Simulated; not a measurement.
# TeAs: equation of state with r2SCAN

Crystal: TeAs.

```
Te As
1.0
     0.00000    2.96767    2.96767
     2.96767    0.00000    2.96767
     2.96767    2.96767    0.00000
Te As
1 1
Direct
  0.50000 0.50000 0.50000
  0.00000 0.00000 0.00000
```

The cell comes from a database or a generator and needn't be the stable form of this composition.

- Program: an electronic-structure code
- Task: equation of state
- Functional: r2SCAN
- Potentials or basis: all-electron LAPW, scalar-relativistic
- Basis error allowed: 0.001 eV/atom
- k mesh: 8 × 8 × 8
- Occupations: fermi-dirac, width 0.05 eV
- Spin: no spin polarisation

- Equilibrium volume: 25.74 Å³/atom
- Bulk modulus: 67 GPa
- Pressure derivative of the bulk modulus: 4.2

Energy against volume, from the lowest point:
| volume (Å³/atom) | energy (meV/atom) |
| --- | --- |
| 24.568 | 11.97 |
| 25.091 | 3.45 |
| 25.614 | 0.00 |
| 26.136 | 1.11 |
| 26.659 | 6.31 |
| 27.182 | 15.22 |
| 27.705 | 27.45 |

All runs of the series together: 58 s on 1 thread of Arm Neoverse V2, on a shared host.

The run has no spin-orbit coupling, so splittings on Te are missing.
